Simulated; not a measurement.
# NaI: single points about a listed cell, part 2 of 2

How do energy, forces, pressure and gap of NaI change under random distortions, further strains and shifts, distortions that keep the symmetry, other functionals? Each case is one self-consistent run.

DFT PBEsol, scalar-relativistic, plane waves, PAW.

### 5 A distortion of lower symmetry

What differs from the listed cell: strain xx, yy, zz, yz, xz, xy = +7.2, -2.6, +5.6, -1.4, +0.0, +0.0 %; atoms moved by 0.15 Å root mean square, at most 0.19 Å.

Input file input.yaml:

```yaml
crystal:
  lattice:
    - [4.9530208268, 0.0, 0.0]
    - [0.0, 4.1571095691, -0.0589218821]
    - [0.0, -0.1076176992, 8.232676005]
  atoms:
    - { symbol: Na, position: [0.25, 0.5223456112, 0.2574515786] }
    - { symbol: Na, position: [0.75, 0.4888267326, 0.7365611159] }
    - { symbol: I, position: [0.25, 0.0283857673, 0.7376479321] }
    - { symbol: I, position: [0.75, -0.039558111, 0.2683393734] }
basis:
  ecutwfc: 420
kpoints:
  mp_grid: { grid: [6, 6, 4] }
hamiltonian:
  xc: pbesol
scf:
  occupations: { method: gaussian, width: 0.02 }
output:
  forces: true
  stress: true
  eigenvalues: true
  populations: true
```

Started as:

```console
$ dft run input.yaml --threads 1 --pin off --max-ram 1331MiB --backend cpu --events-out ev --progress --plain --runs-dir out
```

What it wrote, shortened:

```text
Warning: RAYON_NUM_THREADS=1 ignored (pool sized by the plan → 1); use --threads N
[...]
Pseudopotentials: kind: paw
Pseudopotential: Na, paw, valence charge 9, recommended cutoff 420 eV (normal), Na.paw
Pseudopotential: I, paw, valence charge 17, recommended cutoff 420 eV (normal), I.paw
Functional definition: PBEsol
[...]
Crystal: 4 atoms, lattice volume = 169.481 Å³
Basis set: ecut = 420 eV, 3309 PW (Γ), exchange–correlation on 72×60×120 points (8 copies of the dense FFT grid, shifted against one another)
Bands: 32, of which v1, the nominal top of the filled ones, is band 26 counted from 1 (25 counted from 0)
Symmetry: 2 space group operations
Space group: Pm (ITA 6), of the structure as read, at distance tolerance 5.5e-5 Å
k-points: 56 of 144 (time reversal used)
[...]
SCF iter   1: F=—  HF=-17820.677730 eV  |F-HF|=—  |Δ(HF+E_count)|=         —  Δρ=1.76e-3  dr2=3.18e-3  ethr=1.77e-3  ⟨swp⟩=8.7  Hψ=8417  notcnv=0
[...]
SCF iter   7: F=-17820.674007 eV  HF=-17820.674007 eV  |F-HF|=6.00e-9  |Δ(HF+E_count)|=   1.79e-7  Δρ=1.60e-6  dr2=4.77e-9  ethr=1.92e-10  ⟨swp⟩=10.9  Hψ=8158  notcnv=0
[...]
SCF converged after 7 iterations
Free energy (F): -17820.674007 eV
[...]
E sigma→0 (E₀):  -17820.674007 eV
Fermi energy:    2.987796 eV
[...]
--- Forces (eV/Å), atoms counted from 1 ---
  atom   1  Na     0.00000000    -0.17687794     0.04426371
  atom   2  Na     0.00000000     0.11340034    -0.05687774
  atom   3  I      0.00000000    -0.09134623     0.03921916
  atom   4  I      0.00000000     0.15482251    -0.02661906
[...]
--- Stress (GPa, compression-positive) ---
       -2.131795       0.000000       0.000000
        0.000000      -0.057328      -0.032118
        0.000000      -0.032118      -0.875528
  P = ⅓ Tr σ = -1.0216 GPa (-10.216 kbar)
--- Band table (eV; the first three rows and the last of 56) ---
[...]
--- Löwdin populations: 4 sites ---
  site symbol       q [e]
     0     Na      8.3285
     1     Na      8.3295
     2      I     17.6267
     3      I     17.6261
  spilling = 0.001715 (of n_electrons = 52.000000)
```

It took 13 s on 1 thread of an x86-64 CPU, shared host; peak memory 0.55 GiB.

Per atom:

| atom | Löwdin electrons |
| --- | --- |
| Na1 | 8.33 |
| Na2 | 8.33 |
| I3 | 17.63 |
| I4 | 17.63 |

### 6 A distortion that keeps the symmetry

Against the listed cell: strain xx, yy, zz, yz, xz, xy = +6.0, -5.2, -0.8, +0.0, +0.0, +0.0 %; atoms moved by 0.03 Å root mean square, at most 0.04 Å.

Input file input.yaml:

```yaml
crystal:
  lattice:
    - [4.9010671942, 0.0, 0.0]
    - [0.0, 4.0488299365, 0.0]
    - [0.0, 0.0, 7.7390382978]
  atoms:
    - { symbol: Na, position: [0.25, 0.5, 0.2701857489] }
    - { symbol: Na, position: [0.75, 0.5, 0.7298142511] }
    - { symbol: I, position: [0.25, 0.0, 0.7399528125] }
    - { symbol: I, position: [0.75, 0.0, 0.2600471875] }
basis:
  ecutwfc: 420
kpoints:
  mp_grid: { grid: [6, 6, 4] }
hamiltonian:
  xc: pbesol
scf:
  occupations: { method: gaussian, width: 0.02 }
output:
  forces: true
  stress: true
  eigenvalues: true
```

Started as:

```console
$ dft run input.yaml --threads 1 --pin off --max-ram 1331MiB --backend cpu --events-out ev --progress --plain --runs-dir out
```

What it wrote, shortened:

```text
Warning: RAYON_NUM_THREADS=1 ignored (pool sized by the plan → 1); use --threads N
[...]
Pseudopotentials: kind: paw
Pseudopotential: Na, paw, valence charge 9, recommended cutoff 420 eV (normal), Na.paw
Pseudopotential: I, paw, valence charge 17, recommended cutoff 420 eV (normal), I.paw
Functional definition: PBEsol
[...]
Crystal: 4 atoms, lattice volume = 153.570 Å³
Basis set: ecut = 420 eV, 3009 PW (Γ), exchange–correlation on 72×60×108 points (8 copies of the dense FFT grid, shifted against one another)
Bands: 32, of which v1, the nominal top of the filled ones, is band 26 counted from 1 (25 counted from 0)
Symmetry: 8 space group operations
Space group: Pmma (ITA 51), of the structure as read, at distance tolerance 5.4e-5 Å
k-points: 48 of 144
[...]
SCF iter   1: F=—  HF=-17820.783333 eV  |F-HF|=—  |Δ(HF+E_count)|=         —  Δρ=1.85e-3  dr2=2.87e-3  ethr=1.77e-3  ⟨swp⟩=8.5  Hψ=7044  notcnv=0
[...]
SCF iter   7: F=-17820.779930 eV  HF=-17820.779930 eV  |F-HF|=3.23e-9  |Δ(HF+E_count)|=   1.01e-7  Δρ=3.13e-6  dr2=1.95e-8  ethr=1.92e-10  ⟨swp⟩=9.4  Hψ=6633  notcnv=0
[...]
SCF converged after 7 iterations
Free energy (F): -17820.779930 eV
[...]
E sigma→0 (E₀):  -17820.779930 eV
Fermi energy:    3.809162 eV
[...]
--- Forces (eV/Å), atoms counted from 1 ---
  atom   1  Na     0.00000000     0.00000000     0.01505651
  atom   2  Na     0.00000000     0.00000000    -0.01505651
  atom   3  I      0.00000000     0.00000000    -0.01109862
  atom   4  I      0.00000000     0.00000000     0.01109862
[...]
--- Stress (GPa, compression-positive) ---
       -1.726332       0.000000       0.000000
        0.000000       0.745471       0.000000
        0.000000       0.000000      -0.918171
  P = ⅓ Tr σ = -0.6330 GPa (-6.330 kbar)
--- Band table (eV; the first three rows and the last of 48) ---
[...]
```

It took 5.3 s on 1 thread of an x86-64 CPU, shared host; peak memory 0.53 GiB.

### 7 A change within the space group

The change: strain xx, yy, zz, yz, xz, xy = +0.9, +5.2, -2.4, +0.0, +0.0, +0.0 %; atoms moved by 0.25 Å root mean square, at most 0.33 Å.

Input file input.yaml:

```yaml
crystal:
  lattice:
    - [4.6645025219, 0.0, 0.0]
    - [0.0, 4.4934766612, 0.0]
    - [0.0, 0.0, 7.6087273011]
  atoms:
    - { symbol: Na, position: [0.25, 0.5, 0.3171684122] }
    - { symbol: Na, position: [0.75, 0.5, 0.6828315878] }
    - { symbol: I, position: [0.25, 0.0, 0.7256979997] }
    - { symbol: I, position: [0.75, 0.0, 0.2743020003] }
basis:
  ecutwfc: 420
kpoints:
  mp_grid: { grid: [6, 6, 4] }
hamiltonian:
  xc: pbesol
scf:
  occupations: { method: gaussian, width: 0.02 }
output:
  forces: true
  stress: true
  eigenvalues: true
```

Started as:

```console
$ dft run input.yaml --threads 1 --pin off --max-ram 1331MiB --backend cpu --events-out ev --progress --plain --runs-dir out
```

What it wrote, shortened:

```text
Warning: RAYON_NUM_THREADS=1 ignored (pool sized by the plan → 1); use --threads N
[...]
Pseudopotentials: kind: paw
Pseudopotential: Na, paw, valence charge 9, recommended cutoff 420 eV (normal), Na.paw
Pseudopotential: I, paw, valence charge 17, recommended cutoff 420 eV (normal), I.paw
Functional definition: PBEsol
[...]
Crystal: 4 atoms, lattice volume = 159.478 Å³
Basis set: ecut = 420 eV, 3117 PW (Γ), exchange–correlation on 64×64×108 points (8 copies of the dense FFT grid, shifted against one another)
Bands: 32, of which v1, the nominal top of the filled ones, is band 26 counted from 1 (25 counted from 0)
Symmetry: 8 space group operations
Space group: Pmma (ITA 51), of the structure as read, at distance tolerance 5.4e-5 Å
k-points: 48 of 144
[...]
SCF iter   1: F=—  HF=-17820.706844 eV  |F-HF|=—  |Δ(HF+E_count)|=         —  Δρ=1.81e-3  dr2=2.82e-3  ethr=1.77e-3  ⟨swp⟩=8.4  Hψ=7039  notcnv=0  defer=1
[...]
SCF iter   7: F=-17820.703924 eV  HF=-17820.703924 eV  |F-HF|=1.25e-8  |Δ(HF+E_count)|=   4.94e-8  Δρ=2.31e-6  dr2=1.54e-8  ethr=1.92e-10  ⟨swp⟩=8.9  Hψ=6571  notcnv=0
[...]
SCF converged after 7 iterations
Free energy (F): -17820.703924 eV
[...]
E sigma→0 (E₀):  -17820.703924 eV
Fermi energy:    3.459546 eV
[...]
--- Forces (eV/Å), atoms counted from 1 ---
  atom   1  Na     0.00000000    -0.00000000    -0.14165738
  atom   2  Na     0.00000000     0.00000000     0.14165738
  atom   3  I      0.00000000     0.00000000     0.00517095
  atom   4  I      0.00000000    -0.00000000    -0.00517095
[...]
--- Stress (GPa, compression-positive) ---
       -0.676328       0.000000      -0.000000
        0.000000      -2.892148      -0.000000
       -0.000000      -0.000000       0.172344
  P = ⅓ Tr σ = -1.1320 GPa (-11.320 kbar)
--- Band table (eV; the first three rows and the last of 48) ---
[...]
```

It took 5.8 s on 1 thread of an x86-64 CPU, shared host; peak memory 0.54 GiB.

### 8 Another functional, on a distorted cell: r2SCAN

Against the listed cell: strain xx, yy, zz, yz, xz, xy = +4.8, +4.8, +4.8, +0.0, +0.0, +0.0 %.

Input file input.yaml:

```yaml
crystal:
  lattice:
    - [4.8452771278, 0.0, 0.0]
    - [0.0, 4.4757573995, 0.0]
    - [0.0, 0.0, 8.1747340118]
  atoms:
    - { symbol: Na, position: [0.25, 0.5, 0.275031] }
    - { symbol: Na, position: [0.75, 0.5, 0.724969] }
    - { symbol: I, position: [0.25, 0.0, 0.742427] }
    - { symbol: I, position: [0.75, 0.0, 0.257573] }
basis:
  ecutwfc: 500
kpoints:
  mp_grid: { grid: [6, 6, 4] }
hamiltonian:
  xc: r2scan
scf:
  occupations: { method: gaussian, width: 0.02 }
output:
  forces: true
  stress: true
  eigenvalues: true
```

Started as:

```console
$ dft run input.yaml --threads 1 --pin off --max-ram 1331MiB --backend cpu --events-out ev --progress --plain --runs-dir out
```

What it wrote, shortened:

```text
Warning: RAYON_NUM_THREADS=1 ignored (pool sized by the plan → 1); use --threads N
[...]
Pseudopotentials: kind: paw
Pseudopotential: Na, paw, valence charge 9, recommended cutoff 500 eV (meta_gga), Na.paw
Pseudopotential: I, paw, valence charge 17, recommended cutoff 500 eV (meta_gga), I.paw
Functional definition: r2SCAN
[...]
Crystal: 4 atoms, lattice volume = 177.280 Å³
Basis set: ecut = 500 eV, 4469 PW (Γ), exchange–correlation on 144×144×240 points (64 copies of the dense FFT grid, shifted against one another)
Bands: 32, of which v1, the nominal top of the filled ones, is band 26 counted from 1 (25 counted from 0)
Symmetry: 8 space group operations
Space group: Pmma (ITA 51), of the structure as read, at distance tolerance 5.6e-5 Å
k-points: 48 of 144
[...]
SCF iter   1: F=—  HF=-18038.498556 eV  |F-HF|=—  |Δ(HF+E_count)|=         —  Δρ=4.53e-3  dr2=1.92e-2  dr2_τ=8.97e-4  ethr=1.77e-3  ⟨swp⟩=6.8  Hψ=6857  notcnv=0  defer=1
[...]
SCF iter   6: F=-18038.501219 eV  HF=-18038.501219 eV  |F-HF|=1.34e-8  |Δ(HF+E_count)|=   1.11e-6  Δρ=6.03e-6  dr2=9.75e-8  dr2_τ=6.30e-9  ethr=1.92e-10  ⟨swp⟩=8.8  Hψ=7874  notcnv=0
[...]
SCF converged after 6 iterations
Free energy (F): -18038.501219 eV
[...]
E sigma→0 (E₀):  -18038.501219 eV
Fermi energy:    2.722301 eV
[...]
--- Forces (eV/Å), atoms counted from 1 ---
  atom   1  Na     0.00000000    -0.00000000    -0.04891625
  atom   2  Na     0.00000000     0.00000000     0.04891625
  atom   3  I      0.00000000    -0.00000000    -0.06088466
  atom   4  I      0.00000000     0.00000000     0.06088466
[...]
--- Stress (GPa, compression-positive) ---
       -2.146024       0.000000      -0.000000
        0.000000      -2.046981      -0.000000
       -0.000000      -0.000000      -0.461887
  P = ⅓ Tr σ = -1.5516 GPa (-15.516 kbar)
--- Band table (eV; the first three rows and the last of 48) ---
[...]
```

Wall time 13 s (1 thread of an x86-64 CPU, shared host); peak memory 0.9 GiB.

### 9 Summary of results

The summary covers parts 1 to 2.

| step | case | energy (meV/atom) | pressure (GPa) | largest force (eV/Å) | gap on the mesh (eV) |
| --- | --- | --- | --- | --- | --- |
| 2 | a change within a subgroup | +0.0 | -0.5 | 0.11 | 2.56 |
| 3 | random moves and strain, cell strained | +35.5 | -1.4 | 0.24 | 2.53 |
| 4 | a change within the space group | +13.8 | -1.3 | 0.14 | 2.51 |
| 5 | a distortion of lower symmetry | +35.9 | -1.0 | 0.18 | 2.53 |
| 6 | a distortion that keeps the symmetry | +9.4 | -0.6 | 0.02 | 2.49 |
| 7 | a change within the space group | +28.4 | -1.1 | 0.14 | 2.37 |
| 8 | another functional, on a distorted cell: r2SCAN | n/a | -1.6 | 0.06 | 3.21 |

Energies are counted from step 2, with the smearing taken to zero. Other atoms or functionals have another zero of energy (n/a). 

What this shows: Among the distorted cells of the listed formula and level the gap runs from 2.37 eV to 2.56 eV. These runs have no spin-orbit coupling; with I it would split and shift bands.

The gaps are Kohn-Sham values of a semilocal functional, not quasiparticle or optical gaps. Such gaps usually fall short of the measured ones; spin-orbit coupling, left out here, narrows gaps with I, so the two errors partly cancel.
